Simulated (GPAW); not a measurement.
# ZrCuGe2 (P4/nmm) in GPAW: single point with TB-mBJ

Aim: the single point of ZrCuGe2 with TB-mBJ.

All numbers are computed with GPAW 26.7.0; they aren't measurements. Logs are shortened: lines on timing, memory, paths and dates and some standing lists are left out, and cuts for length are marked. The log counts tension as positive stress, the text compression.

**1. The structure**

Symmetry: P4/nmm, No. 129, tetragonal system. Conventional cell: a = 3.788 Å, b = 3.788 Å, c = 9.183 Å, α = 90.00°, β = 90.00°, γ = 90.00°. Zr (site symmetry 4mm) is surrounded by 8 Ge at 2.81 to 2.89 Å and 4 Cu at 3.07 Å. Ge (site symmetry 4mm) is surrounded by 4 Cu at 2.46 Å and 4 Zr at 2.81 Å. Around Ge (site symmetry -4m2) lie 4 Ge at 2.68 Å and 4 Zr at 2.89 Å. Cu (site symmetry -4m2) is surrounded by 4 Ge at 2.46 Å and 4 Cu at 2.68 Å.

The cell comes from a database or a generator and needn't be the stable form of this composition.

**2. Single point, TB-mBJ**

run.py

```python
from ase import Atoms
from ase.dft.bandgap import bandgap
from ase.io import write
from gpaw import GPAW, PW

atoms = Atoms(['Zr', 'Zr', 'Ge', 'Ge', 'Ge', 'Ge', 'Cu', 'Cu'],
              cell=[[3.78755731, 0.0, 0.0],
                    [0.0, 3.78755731, 0.0],
                    [0.0, 0.0, 9.18288022]],
              scaled_positions=[[0.5, 0.0, 0.23713756],
                                [0.0, 0.5, 0.76286244],
                                [0.5, 0.0, 0.67043247],
                                [0.0, 0.5, 0.32956753],
                                [0.0, 0.0, 0.0],
                                [0.5, 0.5, 0.0],
                                [0.0, 0.0, 0.5],
                                [0.5, 0.5, 0.5]],
              pbc=True)

calc = GPAW(mode=PW(600),
            xc='TB09',
            kpts={'size': (6, 6, 2), 'gamma': True},
            occupations={'name': 'fermi-dirac', 'width': 0.05},
            nbands=57,
            convergence={'density': 1e-05, 'energy': 1e-05},
            eigensolver='cg',
            maxiter=150,
            txt='gpaw.txt')
atoms.calc = calc
energy = atoms.get_potential_energy()
calc.write('gs.gpw')
write('result.traj', atoms)
print('Fermi level:', round(calc.get_fermi_level(), 4), 'eV')
print(f'Gap: {bandgap(calc)[0]:.4f} eV, direct: {bandgap(calc, direct=True)[0]:.4f} eV')
```

Potentials or basis: GPAW PAW data sets for LDA (gpaw-data 1.2.1), pw.

The run is started by

```console
> OMP_NUM_THREADS=1 python run.py
```

gpaw.txt:

```text
___ ___ ___ _ _ _
 |   |   |_  | | | |
 | | | | | . | | | |
 |__ |  _|___|_____|  26.7.0
 |___|_|

Input parameters:
  convergence: {density: 1e-05,
                energy: 1e-05}
  eigensolver: cg
  kpts: {gamma: True,
         size: (6, 6, 2)}
  maxiter: 150
  mode: {ecut: 600.0,
         name: pw}
  nbands: 57
  occupations: {name: fermi-dirac,
                width: 0.05}
  xc: TB09

System changes: positions, numbers, cell, pbc, initial_charges, initial_magmoms

Initialize ...

species:
  Zr:
    name:    Zirconium
    Z:       40.0
    valence: 12
    core:    28
    charge:  0.0  # [|e|]
    compensation charges:
      type: gauss
      rc: 0.40  # [Å]
      lmax: 2
    cutoffs:
      filter: 2.39  # [Å]
      core: 1.59  # [Å]
    projectors
    | kind |    occ | energy [eV] | rcut [Å] |
    |------|--------|-------------|----------|
    |   4s |  2.000 |     -54.491 |    1.323 |
    |   5s |  2.000 |      -4.587 |    1.323 |
    |   4p |  6.000 |     -32.510 |    1.334 |
    |   5p |  0.000 |      -1.548 |    1.334 |
    |   4d |  2.000 |      -3.736 |    1.244 |
    |    d |        |      23.475 |    1.244 |

    Using partial waves for Zr as LCAO basis

  Ge:
    name:    Germanium
    Z:       32.0
    valence: 4
    core:    28
    charge:  0.0  # [|e|]
    compensation charges:
      type: gauss
      rc: 0.32  # [Å]
      lmax: 2
    cutoffs:
      filter: 1.77  # [Å]
      core: 3.42  # [Å]
    projectors
    | kind |    occ | energy [eV] | rcut [Å] |
    |------|--------|-------------|----------|
    |   4s |  2.000 |     -11.940 |    1.005 |
    |   4p |  2.000 |      -4.047 |    1.005 |
    |    s |        |      15.272 |    1.005 |
    |    p |        |      23.164 |    1.005 |
    |    d |        |       0.000 |    1.005 |

    Using partial waves for Ge as LCAO basis

  Cu:
    name:    Copper
    Z:       29.0
    valence: 11
    core:    18
    charge:  0.0  # [|e|]
    compensation charges:
      type: gauss
      rc: 0.33  # [Å]
      lmax: 2
    cutoffs:
      filter: 2.06  # [Å]
      core: 2.43  # [Å]
    projectors
    | kind |    occ | energy [eV] | rcut [Å] |
    |------|--------|-------------|----------|
    |   4s |  1.000 |      -4.857 |    1.164 |
    |   4p |  0.000 |      -0.783 |    1.164 |
    |   3d | 10.000 |      -5.324 |    1.058 |
    |    s |        |      22.354 |    1.164 |
    |    p |        |      26.429 |    1.164 |
    |    d |        |      21.887 |    1.058 |

    Using partial waves for Cu as LCAO basis

Reference energy: -513546.590343  # eV

Spin-paired calculation

Convergence criteria:
 Maximum [total energy] change in last 3 cyles: 1e-05 eV / valence electron
 Maximum integral of absolute [dens]ity change: 1e-05 electrons / valence electron
 Maximum integral of absolute [eigenst]ate change: 4e-08 eV^2 / valence electron
 Maximum number of scf [iter]ations: 150
 (Square brackets indicate name in SCF output, whereas a 'c' in
 the SCF output indicates the quantity has converged.)

Symmetries present (total): 8

  ( 1  0  0)  ( 1  0  0)  ( 0  1  0)  ( 0  1  0)  ( 0 -1  0)  ( 0 -1  0)
  ( 0  1  0)  ( 0 -1  0)  ( 1  0  0)  (-1  0  0)  ( 1  0  0)  (-1  0  0)
  ( 0  0  1)  ( 0  0  1)  ( 0  0 -1)  ( 0  0 -1)  ( 0  0 -1)  ( 0  0 -1)

  (-1  0  0)  (-1  0  0)
  ( 0  1  0)  ( 0 -1  0)
  ( 0  0  1)  ( 0  0  1)

72 k-points: 6 x 6 x 2 Monkhorst-Pack grid + [1/12,1/12,1/4]
20 k-points in the irreducible part of the Brillouin zone
       k-points in crystal coordinates                weights
   0:     0.00000000    0.00000000    0.00000000          1/72
   1:     0.00000000    0.00000000    0.50000000          1/72
   2:     0.16666667    0.00000000    0.00000000          4/72
   3:     0.16666667    0.00000000    0.50000000          4/72
   4:     0.16666667    0.16666667    0.00000000          4/72
   5:     0.16666667    0.16666667    0.50000000          4/72
   6:     0.33333333    0.00000000    0.00000000          4/72
   7:     0.33333333    0.00000000    0.50000000          4/72
   8:     0.33333333    0.16666667    0.00000000          8/72
   9:     0.33333333    0.16666667    0.50000000          8/72
          ...
  19:     0.50000000    0.50000000    0.50000000          1/72

Wave functions: Plane wave expansion
  Cutoff energy: 600.000 eV
  Number of coefficients (min, max): 4368, 4452
  Pulay-stress correction: 0.000000 eV/Ang^3 (de/decut=0.000000)
  Using FFTW library
  ScaLapack parameters: grid=1x1, blocksize=None
  Wavefunction extrapolation:
    Improved wavefunction reuse through dual PAW basis

Occupation numbers: Fermi-Dirac:
  width: 0.0500  # eV

Eigensolver
   CG(niter=4, rtol=3.0e-01)

Densities:
  Coarse grid: 24*24*54 grid
  Fine grid: 48*48*108 grid
  Total Charge: 0.000000

Density mixing:
  Method: separate
  Backend: msr1
  Linear mixing parameter: 0.05
  old densities: 10
  Width of damping distribution: 1.1
  Damping of long wavelength oscillations: 20

Hamiltonian:
  XC and Coulomb potentials evaluated on a 48*48*108 grid
  Using the TB09 Exchange-Correlation functional
  External potential:
    NoExternalPotential

XC parameters: TB09 with 2 nearest neighbor stencil

Number of atoms: 8
Number of atomic orbitals: 60
Number of bands in calculation: 57
Number of valence electrons: 62
Bands to converge: occupied

... initialized

Initializing position-dependent things.

Density initialized from atomic densities
Creating initial wave functions:
  57 bands from LCAO basis set

   .--------.
  /|        |
 * |        |
 | |        |
 |Zr        |
 | |        |
 | |  Ge    |
 | |   Cu   |
 Cue        |
 | |        |
 | |  Zr    |
 | .--------.
 |/    Ge  /
 Ge-------*

Atomic positions and initial magnetic moments

Positions:
   0 Zr     1.893779    0.000000    2.177606    ( 0.0000,  0.0000,  0.0000)
   1 Zr     0.000000    1.893779    7.005274    ( 0.0000,  0.0000,  0.0000)
   2 Ge     1.893779    0.000000    6.156501    ( 0.0000,  0.0000,  0.0000)
   3 Ge     0.000000    1.893779    3.026379    ( 0.0000,  0.0000,  0.0000)
   4 Ge     0.000000    0.000000    0.000000    ( 0.0000,  0.0000,  0.0000)
   5 Ge     1.893779    1.893779    0.000000    ( 0.0000,  0.0000,  0.0000)
   6 Cu     0.000000    0.000000    4.591440    ( 0.0000,  0.0000,  0.0000)
   7 Cu     1.893779    1.893779    4.591440    ( 0.0000,  0.0000,  0.0000)

Unit cell:
           periodic     x           y           z      points  spacing
  1. axis:    yes    3.787557    0.000000    0.000000    24     0.1578
  2. axis:    yes    0.000000    3.787557    0.000000    24     0.1578
  3. axis:    yes    0.000000    0.000000    9.182880    54     0.1701

  Lengths:   3.787557   3.787557   9.182880
  Angles:   90.000000  90.000000  90.000000

Effective grid spacing dv^(1/3) = 0.1618

iter:   1 17789.075182
iter:   2 17798.422228   +2.57  -0.64
iter:   3 17823.837033   +1.80  -0.81
iter:   4 17822.833852   +1.14  -1.20
iter:   5 17828.522727   +0.65  -1.18
iter:   6 17834.369311   +0.58  -1.38
iter:   7 17831.083167   +0.36  -1.38
iter:   8 17836.819432   -0.48  -1.39
iter:   9 17841.446154   -0.49  -1.55
iter:  10 17846.708858   -0.86  -1.68
[... 42 further cycles ...]
iter:  53 17846.319397   -7.90c -4.84
iter:  54 17846.319341c  -8.01c -4.78
iter:  55 17846.318906c  -8.22c -4.85
iter:  56 17846.318464   -8.73c -4.93
iter:  57 17846.318287c  -7.22  -4.96
iter:  58 17846.317239   -7.61c -4.90
iter:  59 17846.317768   -7.59c -5.17c
iter:  60 17846.317718c  -6.77  -5.09c
iter:  61 17846.317821c  -6.77  -5.42c
iter:  62 17846.317812c  -7.95c -5.34c

Converged after 62 iterations.

Dipole moment: (-0.000000, -0.000000, 0.000000) |e|*Ang

Energy contributions relative to reference atoms: (reference = -513546.590343)

Kinetic:        +70.725875
Potential:      -64.731302
External:        +0.000000
XC:            +17840.167562
Entropy (-ST):   -0.033388
Local:           +0.172371
SIC:             +0.000000
--------------------------
Free energy:   +17846.301118
Extrapolated:  +17846.317812

Showing only first 2 kpts
 Kpt  Band  Eigenvalues  Occupancy
  0    29      8.84824    1.99996
  0    30     10.06698    0.00000
  0    31     10.38985    0.00000
  0    32     10.38985    0.00000

  1    29      8.30281    2.00000
  1    30      9.88101    0.00012
  1    31     10.86856    0.00000
  1    32     10.86856    0.00000

Fermi level: 9.39585

No gap
No difference between direct/indirect transitions
Writing to gs.gpw (mode='')
```

Run time: 17 min. Hardware: 1 thread of Arm Neoverse V1, shared host; peak memory 0.54 GiB.

What came out:

| Item | Value |
| --- | --- |
| Band gap on the k mesh | none (metal or under the smearing width) |

Caveat: a model potential gives levels but no total energy.
